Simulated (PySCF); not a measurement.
# From one method to the next for FrNa

Starting from one script, swap the method and compare what comes out for FrNa.

Computed with PySCF 2.14.0. Level: method and basis as typed in the scripts.

7 further runs of the same task are left out: 1 for a known fault of the program, 6 that didn't finish.

### 1 Where the work starts

FrNa: 2 atoms, charge 0, spin multiplicity 1.

Bond lengths: Fr1–Na2 3.591 Å.

### 2 Base script

input.py

```python
from pyscf import gto, scf, mp

mol = gto.M(
    atom='Fr 0 0 0; Na 0 0 3.591',
    basis='crenbl',
    ecp={'Fr': 'crenbl', 'Na': 'crenbl'},
    charge=0,
    spin=0,
    symmetry=True,
    verbose=4,
)
mf = scf.RHF(mol)
mf.kernel()
mp.MP2(mf).kernel()
mf.dip_moment()
print('orbital energies (hartree):', mf.mo_energy[..., max(0, mol.nelec[1]-3):mol.nelec[0]+3].round(4))
```

Command:

```
$ OMP_NUM_THREADS=1 python input.py
```

The program printed, shortened:

```text
[lines on the frontier levels of each cycle are left out]
PySCF version 2.14.0

[INPUT] verbose = 4
[INPUT] num. atoms = 2
[INPUT] num. electrons = 18
[INPUT] charge = 0
[INPUT] spin (= nelec alpha-beta = 2S) = 0
[INPUT] symmetry True subgroup None
[INPUT] Mole.unit = angstrom
[INPUT] Symbol           X                Y                Z      unit          X                Y                Z       unit  Magmom
[INPUT]  1 Fr     0.000000000000   0.000000000000   0.000000000000 AA    0.000000000000   0.000000000000   0.000000000000 Bohr   0.0
[INPUT]  2 Na     0.000000000000   0.000000000000   3.591000000000 AA    0.000000000000   0.000000000000   6.786006513313 Bohr   0.0

nuclear repulsion = 11.9363280658647
point group symmetry = Coov
symmetry origin: [0.         0.         0.76169461]
symmetry axis x: [1. 0. 0.]
symmetry axis y: [0. 1. 0.]
symmetry axis z: [0. 0. 1.]
num. orbitals of irrep A1 = 24
num. orbitals of irrep E1x = 13
num. orbitals of irrep E1y = 13
num. orbitals of irrep E2x = 4
num. orbitals of irrep E2y = 4
number of shells = 24
number of NR pGTOs = 58
number of NR cGTOs = 58
basis = crenbl
ecp = {'Fr': 'crenbl', 'Na': 'crenbl'}

******** <class 'pyscf.scf.hf_symm.SymAdaptedRHF'> ********
method = SymAdaptedRHF
initial guess = minao
damping factor = 0
level_shift factor = 0
DIIS = <class 'pyscf.scf.diis.CDIIS'>
diis_start_cycle = 1
diis_space = 8
diis_damp = 0
SCF conv_tol = 1e-09
SCF conv_tol_grad = None
SCF max_cycles = 50
direct_scf = True
direct_scf_tol = 1e-13
Freeze 0 electrons in irreps []
    18 free electrons in irreps A1 E1x E1y E2x E2y
Set gradient conv threshold to 3.16228e-05
Initial guess from minao.
init E= -56.0786921411887
cycle= 1 E= -66.3678780515197  delta_E= -10.3  |g|= 0.564  |ddm|= 46.9
cycle= 2 E= -66.3896553338359  delta_E= -0.0218  |g|= 0.0379  |ddm|= 6.46
cycle= 3 E= -66.3900985953926  delta_E= -0.000443  |g|= 0.00835  |ddm|= 1.08
cycle= 4 E= -66.3901513087814  delta_E= -5.27e-05  |g|= 0.00265  |ddm|= 0.0785
cycle= 5 E= -66.3901663529215  delta_E= -1.5e-05  |g|= 0.00101  |ddm|= 0.0371
cycle= 6 E= -66.3901690620118  delta_E= -2.71e-06  |g|= 0.000121  |ddm|= 0.0246
cycle= 7 E= -66.3901690837115  delta_E= -2.17e-08  |g|= 3.38e-05  |ddm|= 0.00244
cycle= 8 E= -66.390169085231  delta_E= -1.52e-09  |g|= 9.74e-06  |ddm|= 0.000852
cycle= 9 E= -66.3901690854129  delta_E= -1.82e-10  |g|= 1.35e-06  |ddm|= 0.000419
Extra cycle  E= -66.3901690854161  delta_E= -3.15e-12  |g|= 5.37e-07  |ddm|= 2.81e-05
converged SCF energy = -66.3901690854161

******** <class 'pyscf.mp.mp2.RMP2'> ********
nocc = 9, nmo = 58
E(RMP2) = -66.644226424307  E_corr = -0.254057338890963
E(SCS-RMP2) = -66.6369194709155  E_corr = -0.246750385499415
E_corr(same-spin) = -0.0670597167343151
E_corr(oppo-spin) = -0.186997622156648
Dipole moment(X, Y, Z, Debye):  0.00000,  0.00000, -4.63105
orbital energies (hartree): [-0.6251 -0.6251 -0.1401  0.0086  0.0328  0.0328]
```

It took 1 s on 1 thread of Arm Neoverse V1, shared host; peak memory 0.13 GiB.

Base result: E(SCF) = -66.390169 Eh, 9 cycles, E(MP2) − E(SCF) = -0.25406 Eh, μ = 4.63 D (of the SCF density).

The bond length is a typed value, not an optimised one.

### 3 TDA

Run 1 changes step after the SCF: mp2 → tda; number of roots: none → 8.

Edit input.py of step 2 so:

```diff
@@ -1,2 +1,2 @@
-from pyscf import gto, scf, mp
+from pyscf import gto, scf, tdscf
 
@@ -13,3 +13,6 @@
 mf.kernel()
-mp.MP2(mf).kernel()
+td = tdscf.TDA(mf)
+td.nstates = 8
+td.kernel()
+td.analyze(verbose=3)
 mf.dip_moment()
```

Command:

```
$ OMP_NUM_THREADS=1 python input.py
```

The program printed:

```text
PySCF version 2.14.0

[INPUT] verbose = 4
[INPUT] num. atoms = 2
[INPUT] num. electrons = 18
[INPUT] charge = 0
[INPUT] spin (= nelec alpha-beta = 2S) = 0
[INPUT] symmetry True subgroup None
[INPUT] Mole.unit = angstrom
[INPUT] Symbol           X                Y                Z      unit          X                Y                Z       unit  Magmom
[INPUT]  1 Fr     0.000000000000   0.000000000000   0.000000000000 AA    0.000000000000   0.000000000000   0.000000000000 Bohr   0.0
[INPUT]  2 Na     0.000000000000   0.000000000000   3.591000000000 AA    0.000000000000   0.000000000000   6.786006513313 Bohr   0.0

nuclear repulsion = 11.9363280658647
point group symmetry = Coov
symmetry origin: [0.         0.         0.76169461]
symmetry axis x: [1. 0. 0.]
symmetry axis y: [0. 1. 0.]
symmetry axis z: [0. 0. 1.]
num. orbitals of irrep A1 = 24
num. orbitals of irrep E1x = 13
num. orbitals of irrep E1y = 13
num. orbitals of irrep E2x = 4
num. orbitals of irrep E2y = 4
number of shells = 24
number of NR pGTOs = 58
number of NR cGTOs = 58
basis = crenbl
ecp = {'Fr': 'crenbl', 'Na': 'crenbl'}

******** <class 'pyscf.scf.hf_symm.SymAdaptedRHF'> ********
method = SymAdaptedRHF
initial guess = minao
damping factor = 0
level_shift factor = 0
DIIS = <class 'pyscf.scf.diis.CDIIS'>
diis_start_cycle = 1
diis_space = 8
diis_damp = 0
SCF conv_tol = 1e-09
SCF conv_tol_grad = None
SCF max_cycles = 50
direct_scf = True
direct_scf_tol = 1e-13
Freeze 0 electrons in irreps []
    18 free electrons in irreps A1 E1x E1y E2x E2y
Set gradient conv threshold to 3.16228e-05
Initial guess from minao.
init E= -56.0786921411887
HOMO (A1) = -0.1862677773462  LUMO (A1) = -0.0790194137684304  gap/eV = 2.91838
cycle= 1 E= -66.3678780515197  delta_E= -10.3  |g|= 0.564  |ddm|= 46.9
HOMO (A1) = -0.136425116740762  LUMO (A1) = 0.0115090522198584  gap/eV = 4.02549
cycle= 2 E= -66.3896553338359  delta_E= -0.0218  |g|= 0.0379  |ddm|= 6.46
HOMO (A1) = -0.14117218050633  LUMO (A1) = 0.0090134317235564  gap/eV = 4.08676
cycle= 3 E= -66.3900985953926  delta_E= -0.000443  |g|= 0.00835  |ddm|= 1.08
HOMO (A1) = -0.140159197481886  LUMO (A1) = 0.00861044195067251  gap/eV = 4.04823
cycle= 4 E= -66.3901513087814  delta_E= -5.27e-05  |g|= 0.00265  |ddm|= 0.0785
HOMO (A1) = -0.140263193340471  LUMO (A1) = 0.00856158717474598  gap/eV = 4.04973
cycle= 5 E= -66.3901663529215  delta_E= -1.5e-05  |g|= 0.00101  |ddm|= 0.0371
HOMO (A1) = -0.140124842704644  LUMO (A1) = 0.00855967483268927  gap/eV = 4.04591
cycle= 6 E= -66.3901690620118  delta_E= -2.71e-06  |g|= 0.000121  |ddm|= 0.0246
HOMO (A1) = -0.140091662053376  LUMO (A1) = 0.00857800753950366  gap/eV = 4.04551
cycle= 7 E= -66.3901690837115  delta_E= -2.17e-08  |g|= 3.38e-05  |ddm|= 0.00244
HOMO (A1) = -0.140086785045465  LUMO (A1) = 0.00858590054342967  gap/eV = 4.04559
cycle= 8 E= -66.390169085231  delta_E= -1.52e-09  |g|= 9.74e-06  |ddm|= 0.000852
HOMO (A1) = -0.140085485293038  LUMO (A1) = 0.00858882282914486  gap/eV = 4.04563
cycle= 9 E= -66.3901690854129  delta_E= -1.82e-10  |g|= 1.35e-06  |ddm|= 0.000419
HOMO (A1) = -0.140085433762721  LUMO (A1) = 0.00858912030871606  gap/eV = 4.04564
Extra cycle  E= -66.3901690854161  delta_E= -3.15e-12  |g|= 5.37e-07  |ddm|= 2.81e-05
converged SCF energy = -66.3901690854161

******** <class 'pyscf.tdscf.rhf.TDA'> for <class 'pyscf.scf.hf_symm.SymAdaptedRHF'> ********
nstates = 8 singlet
deg_eia_thresh = 1.000e-03
wfnsym = None
conv_tol = 1e-05
eigh lindep = 1e-12
eigh level_shift = 0
eigh max_cycle = 100

Excitation energies (eV)
[1.88900365 2.22327094 2.22327094 2.53807758 2.59297938 2.59297938
 2.62432253 2.62432253]

** Singlet excitation energies and oscillator strengths **
Excited State   1:   A1      1.88900 eV    656.35 nm  f=1.0587
Excited State   2:  E1y      2.22327 eV    557.67 nm  f=0.6994
Excited State   3:  E1x      2.22327 eV    557.67 nm  f=0.6994
Excited State   4:   A1      2.53808 eV    488.50 nm  f=0.0017
Excited State   5:  E1y      2.59298 eV    478.15 nm  f=0.0847
Excited State   6:  E1x      2.59298 eV    478.15 nm  f=0.0847
Excited State   7:  E2y      2.62432 eV    472.44 nm  f=0.0000
Excited State   8:  ???      2.62432 eV    472.44 nm  f=0.0000
Dipole moment(X, Y, Z, Debye):  0.00000,  0.00000, -4.63105
orbital energies (hartree): [-0.6251 -0.6251 -0.1401  0.0086  0.0328  0.0328]
```

It took 1.9 s on 1 thread of Arm Neoverse V1, shared host.

Outcome: E(SCF) = -66.390169 Eh (no change), 9 cycles, μ = 4.63 D, excitations 1.89, 2.22, 2.22, 2.54, 2.59 eV.

Spectrum from the printed roots.

excitation energy (eV) (relative intensity): 1.89 (76), 2.22 (100), 2.59 (12)

### 4 ROHF

Run 2 changes SCF type: RHF → ROHF.

Edit input.py of step 2 so:

```diff
@@ -11,3 +11,3 @@
 )
-mf = scf.RHF(mol)
+mf = scf.ROHF(mol)
 mf.kernel()
```

Command:

```
$ OMP_NUM_THREADS=1 python input.py
```

The program printed:

```text
PySCF version 2.14.0

[INPUT] verbose = 4
[INPUT] num. atoms = 2
[INPUT] num. electrons = 18
[INPUT] charge = 0
[INPUT] spin (= nelec alpha-beta = 2S) = 0
[INPUT] symmetry True subgroup None
[INPUT] Mole.unit = angstrom
[INPUT] Symbol           X                Y                Z      unit          X                Y                Z       unit  Magmom
[INPUT]  1 Fr     0.000000000000   0.000000000000   0.000000000000 AA    0.000000000000   0.000000000000   0.000000000000 Bohr   0.0
[INPUT]  2 Na     0.000000000000   0.000000000000   3.591000000000 AA    0.000000000000   0.000000000000   6.786006513313 Bohr   0.0

nuclear repulsion = 11.9363280658647
point group symmetry = Coov
symmetry origin: [0.         0.         0.76169461]
symmetry axis x: [1. 0. 0.]
symmetry axis y: [0. 1. 0.]
symmetry axis z: [0. 0. 1.]
num. orbitals of irrep A1 = 24
num. orbitals of irrep E1x = 13
num. orbitals of irrep E1y = 13
num. orbitals of irrep E2x = 4
num. orbitals of irrep E2y = 4
number of shells = 24
number of NR pGTOs = 58
number of NR cGTOs = 58
basis = crenbl
ecp = {'Fr': 'crenbl', 'Na': 'crenbl'}

******** <class 'pyscf.scf.hf_symm.SymAdaptedROHF'> ********
method = SymAdaptedROHF
initial guess = minao
damping factor = 0
level_shift factor = 0
DIIS = <class 'pyscf.scf.diis.CDIIS'>
diis_start_cycle = 1
diis_space = 8
diis_damp = 0
SCF conv_tol = 1e-09
SCF conv_tol_grad = None
SCF max_cycles = 50
direct_scf = True
direct_scf_tol = 1e-13
num. doubly occ = 9  num. singly occ = 0
Freeze 0 electrons in irreps []
    18 free electrons in irreps A1 E1x E1y E2x E2y
Set gradient conv threshold to 3.16228e-05
init E= -56.0786921411887
HOMO (A1) = -0.186267777346195  LUMO (A1) = -0.0790194137684286
cycle= 1 E= -66.3678780515198  delta_E= -10.3  |g|= 0.564  |ddm|= 33.2
HOMO (A1) = -0.136425116740757  LUMO (A1) = 0.0115090522198673
cycle= 2 E= -66.389655333836  delta_E= -0.0218  |g|= 0.0379  |ddm|= 4.57
HOMO (A1) = -0.141172180506326  LUMO (A1) = 0.0090134317235484
cycle= 3 E= -66.3900985953923  delta_E= -0.000443  |g|= 0.00835  |ddm|= 0.764
HOMO (A1) = -0.140159197481895  LUMO (A1) = 0.00861044195067695
cycle= 4 E= -66.3901513087812  delta_E= -5.27e-05  |g|= 0.00265  |ddm|= 0.0555
HOMO (A1) = -0.14026319334048  LUMO (A1) = 0.00856158717476641
cycle= 5 E= -66.3901663529215  delta_E= -1.5e-05  |g|= 0.00101  |ddm|= 0.0262
HOMO (A1) = -0.140124842704665  LUMO (A1) = 0.00855967483265596
cycle= 6 E= -66.3901690620119  delta_E= -2.71e-06  |g|= 0.000121  |ddm|= 0.0174
HOMO (A1) = -0.1400916620533  LUMO (A1) = 0.00857800753956584
cycle= 7 E= -66.3901690837115  delta_E= -2.17e-08  |g|= 3.38e-05  |ddm|= 0.00172
HOMO (A1) = -0.140086785045485  LUMO (A1) = 0.00858590054337594
cycle= 8 E= -66.3901690852311  delta_E= -1.52e-09  |g|= 9.74e-06  |ddm|= 0.000602
HOMO (A1) = -0.140085485293121  LUMO (A1) = 0.008588822828965
cycle= 9 E= -66.3901690854129  delta_E= -1.82e-10  |g|= 1.35e-06  |ddm|= 0.000297
HOMO (A1) = -0.140085433762755  LUMO (A1) = 0.00858912030862502
Extra cycle  E= -66.3901690854162  delta_E= -3.27e-12  |g|= 5.37e-07  |ddm|= 1.99e-05
converged SCF energy = -66.3901690854162

WARN: RMP2 method does not support ROHF method. ROHF object is converted to UHF object and UMP2 method is called.

******** <class 'pyscf.mp.ump2.UMP2'> ********
nocc = (np.int64(9), np.int64(9)), nmo = (58, 58)
E(UMP2) = -66.6442264243072  E_corr = -0.254057338890969
E(SCS-UMP2) = -66.6369194709156  E_corr = -0.246750385499424
E_corr(same-spin) = -0.0670597167343142
E_corr(oppo-spin) = -0.186997622156655
Dipole moment(X, Y, Z, Debye):  0.00000,  0.00000, -4.63105
orbital energies (hartree): [-0.6251 -0.6251 -0.1401  0.0086  0.0328  0.0328]
```

It took 1.2 s on 1 thread of Arm Neoverse V1, shared host.

This run: E(SCF) = -66.390169 Eh (no change), 9 cycles, E(MP2) − E(SCF) = -0.25406 Eh, μ = 4.63 D (of the SCF density).

### 5 M062x (RKS)

Run 3 changes functional: none (Hartree–Fock) → m062x; SCF type: RHF → RKS; step after the SCF: mp2 → analyze.

Edit input.py of step 2 so:

```diff
@@ -1,2 +1,2 @@
-from pyscf import gto, scf, mp
+from pyscf import gto, dft
 
@@ -11,5 +11,5 @@
 )
-mf = scf.RHF(mol)
+mf = dft.RKS(mol, xc='m062x')
 mf.kernel()
-mp.MP2(mf).kernel()
+mf.mulliken_pop()
 mf.dip_moment()
```

Command:

```
$ OMP_NUM_THREADS=1 python input.py
```

The program printed:

```text
PySCF version 2.14.0

[INPUT] verbose = 4
[INPUT] num. atoms = 2
[INPUT] num. electrons = 18
[INPUT] charge = 0
[INPUT] spin (= nelec alpha-beta = 2S) = 0
[INPUT] symmetry True subgroup None
[INPUT] Mole.unit = angstrom
[INPUT] Symbol           X                Y                Z      unit          X                Y                Z       unit  Magmom
[INPUT]  1 Fr     0.000000000000   0.000000000000   0.000000000000 AA    0.000000000000   0.000000000000   0.000000000000 Bohr   0.0
[INPUT]  2 Na     0.000000000000   0.000000000000   3.591000000000 AA    0.000000000000   0.000000000000   6.786006513313 Bohr   0.0

nuclear repulsion = 11.9363280658647
point group symmetry = Coov
symmetry origin: [0.         0.         0.76169461]
symmetry axis x: [1. 0. 0.]
symmetry axis y: [0. 1. 0.]
symmetry axis z: [0. 0. 1.]
num. orbitals of irrep A1 = 24
num. orbitals of irrep E1x = 13
num. orbitals of irrep E1y = 13
num. orbitals of irrep E2x = 4
num. orbitals of irrep E2y = 4
number of shells = 24
number of NR pGTOs = 58
number of NR cGTOs = 58
basis = crenbl
ecp = {'Fr': 'crenbl', 'Na': 'crenbl'}

******** <class 'pyscf.dft.rks_symm.SymAdaptedRKS'> ********
method = SymAdaptedRKS
initial guess = minao
damping factor = 0
level_shift factor = 0
DIIS = <class 'pyscf.scf.diis.CDIIS'>
diis_start_cycle = 1
diis_space = 8
diis_damp = 0
SCF conv_tol = 1e-09
SCF conv_tol_grad = None
SCF max_cycles = 50
direct_scf = True
direct_scf_tol = 1e-13
XC library pyscf.dft.libxc version 7.0.0
    S. Lehtola, C. Steigemann, M. J.T. Oliveira, and M. A.L. Marques.,  SoftwareX 7, 1–5 (2018)
XC functionals = m062x
    Y. Zhao and D. G. Truhlar.,  Theor. Chem. Acc. 120, 215 (2008)
    Y. Zhao and D. G. Truhlar.,  Theor. Chem. Acc. 120, 215 (2008)
radial grids:
    Treutler-Ahlrichs [JCP 102, 346 (1995); DOI:10.1063/1.469408] (M4) radial grids

becke partition: Becke, JCP 88, 2547 (1988); DOI:10.1063/1.454033
pruning grids: <function nwchem_prune>
grids dens level: 3
symmetrized grids: True
atomic radii adjust function: <function treutler_atomic_radii_adjust>
small_rho_cutoff = 0
Freeze 0 electrons in irreps []
    18 free electrons in irreps A1 E1x E1y E2x E2y
Set gradient conv threshold to 3.16228e-05
Initial guess from minao.
tot grids = 44344
init E= -56.8782483461603
HOMO (A1) = -0.213080913162162  LUMO (A1) = -0.13027858786598  gap/eV = 2.25317
cycle= 1 E= -66.9940592494146  delta_E= -10.1  |g|= 0.321  |ddm|= 35.4
HOMO (A1) = -0.126561159236765  LUMO (A1) = -0.0279468129915221  gap/eV = 2.68343
cycle= 2 E= -67.021791006334  delta_E= -0.0277  |g|= 0.11  |ddm|= 6.99
HOMO (A1) = -0.135735081023394  LUMO (A1) = -0.0339860515070596  gap/eV = 2.76873
cycle= 3 E= -67.0262266572503  delta_E= -0.00444  |g|= 0.0102  |ddm|= 1.62
HOMO (A1) = -0.135538475273139  LUMO (A1) = -0.0334302728573554  gap/eV = 2.77851
cycle= 4 E= -67.0262746209436  delta_E= -4.8e-05  |g|= 0.00262  |ddm|= 0.174
HOMO (A1) = -0.135595233643418  LUMO (A1) = -0.033121743290919  gap/eV = 2.78845
cycle= 5 E= -67.0262820109316  delta_E= -7.39e-06  |g|= 0.00152  |ddm|= 0.0325
HOMO (A1) = -0.135262693332419  LUMO (A1) = -0.0326525678564478  gap/eV = 2.79216
cycle= 6 E= -67.0262863734691  delta_E= -4.36e-06  |g|= 0.000634  |ddm|= 0.0273
HOMO (A1) = -0.134994495158741  LUMO (A1) = -0.0321222009625655  gap/eV = 2.79930
cycle= 7 E= -67.0262885909348  delta_E= -2.22e-06  |g|= 0.000218  |ddm|= 0.0397
HOMO (A1) = -0.134928943775866  LUMO (A1) = -0.0319958688865083  gap/eV = 2.80095
cycle= 8 E= -67.0262887339276  delta_E= -1.43e-07  |g|= 7.18e-05  |ddm|= 0.0107
HOMO (A1) = -0.134900964760137  LUMO (A1) = -0.0319449549924498  gap/eV = 2.80158
cycle= 9 E= -67.0262887495477  delta_E= -1.56e-08  |g|= 8.25e-06  |ddm|= 0.00455
HOMO (A1) = -0.134901876444307  LUMO (A1) = -0.031944110205429  gap/eV = 2.80162
cycle= 10 E= -67.0262887497269  delta_E= -1.79e-10  |g|= 1.78e-06  |ddm|= 0.000372
HOMO (A1) = -0.134901483057121  LUMO (A1) = -0.0319435493850806  gap/eV = 2.80163
Extra cycle  E= -67.026288749735  delta_E= -8.06e-12  |g|= 9.76e-07  |ddm|= 4.3e-05
converged SCF energy = -67.026288749735
 ** Mulliken pop  **
pop of  0 Fr 6s          -2.45586
pop of  0 Fr 7s           3.84556
pop of  0 Fr 8s          -1.31537
pop of  0 Fr 9s           1.96427
pop of  0 Fr 10s          1.00473
pop of  0 Fr 6px         -0.27569
pop of  0 Fr 6py         -0.27569
pop of  0 Fr 6pz         -0.27687
pop of  0 Fr 7px          1.18699
pop of  0 Fr 7py          1.18699
pop of  0 Fr 7pz          1.19049
pop of  0 Fr 8px          1.03580
pop of  0 Fr 8py          1.03580
pop of  0 Fr 8pz          1.02976
pop of  0 Fr 9px          0.06469
pop of  0 Fr 9py          0.06469
pop of  0 Fr 9pz          0.07103
pop of  0 Fr 10px        -0.01178
pop of  0 Fr 10py        -0.01178
pop of  0 Fr 10pz         0.13179
pop of  0 Fr 6dxy         0.00000
pop of  0 Fr 6dyz        -0.00003
pop of  0 Fr 6dz^2       -0.00096
pop of  0 Fr 6dxz        -0.00003
pop of  0 Fr 6dx2-y2      0.00000
pop of  0 Fr 7dxy         0.00000
pop of  0 Fr 7dyz         0.00006
pop of  0 Fr 7dz^2        0.00158
pop of  0 Fr 7dxz         0.00006
pop of  0 Fr 7dx2-y2      0.00000
pop of  0 Fr 8dxy         0.00000
pop of  0 Fr 8dyz         0.00012
pop of  0 Fr 8dz^2        0.01549
pop of  0 Fr 8dxz         0.00012
pop of  0 Fr 8dx2-y2      0.00000
pop of  0 Fr 9dxy         0.00000
pop of  0 Fr 9dyz         0.00039
pop of  0 Fr 9dz^2        0.04554
pop of  0 Fr 9dxz         0.00039
pop of  0 Fr 9dx2-y2      0.00000
pop of  1 Na 2s          -0.07744
pop of  1 Na 3s           1.15592
pop of  1 Na 4s           0.93404
pop of  1 Na 5s          -0.05096
pop of  1 Na 6s           0.55715
pop of  1 Na 7s           0.23205
pop of  1 Na 2px          0.05575
pop of  1 Na 2py          0.05575
pop of  1 Na 2pz          0.05570
pop of  1 Na 3px          0.49954
pop of  1 Na 3py          0.49954
pop of  1 Na 3pz          0.49895
pop of  1 Na 4px          0.95659
pop of  1 Na 4py          0.95659
pop of  1 Na 4pz          0.95618
pop of  1 Na 5px          0.48758
pop of  1 Na 5py          0.48758
pop of  1 Na 5pz          0.48724
 ** Mulliken atomic charges  **
charge of    0Fr =     -0.25224
charge of    1Na =      0.25224
Dipole moment(X, Y, Z, Debye):  0.00000,  0.00000, -3.32967
orbital energies (hartree): [-5.440e-01 -5.437e-01 -1.349e-01 -3.190e-02  5.000e-04  5.000e-04]
```

Run time: 3.5 s. Hardware: 1 thread of Arm Neoverse V1, shared host; peak memory 0.24 GiB.

Result: E(SCF) = -67.026289 Eh, 10 cycles, μ = 3.33 D.

(Part 1 of 2 ends here.)
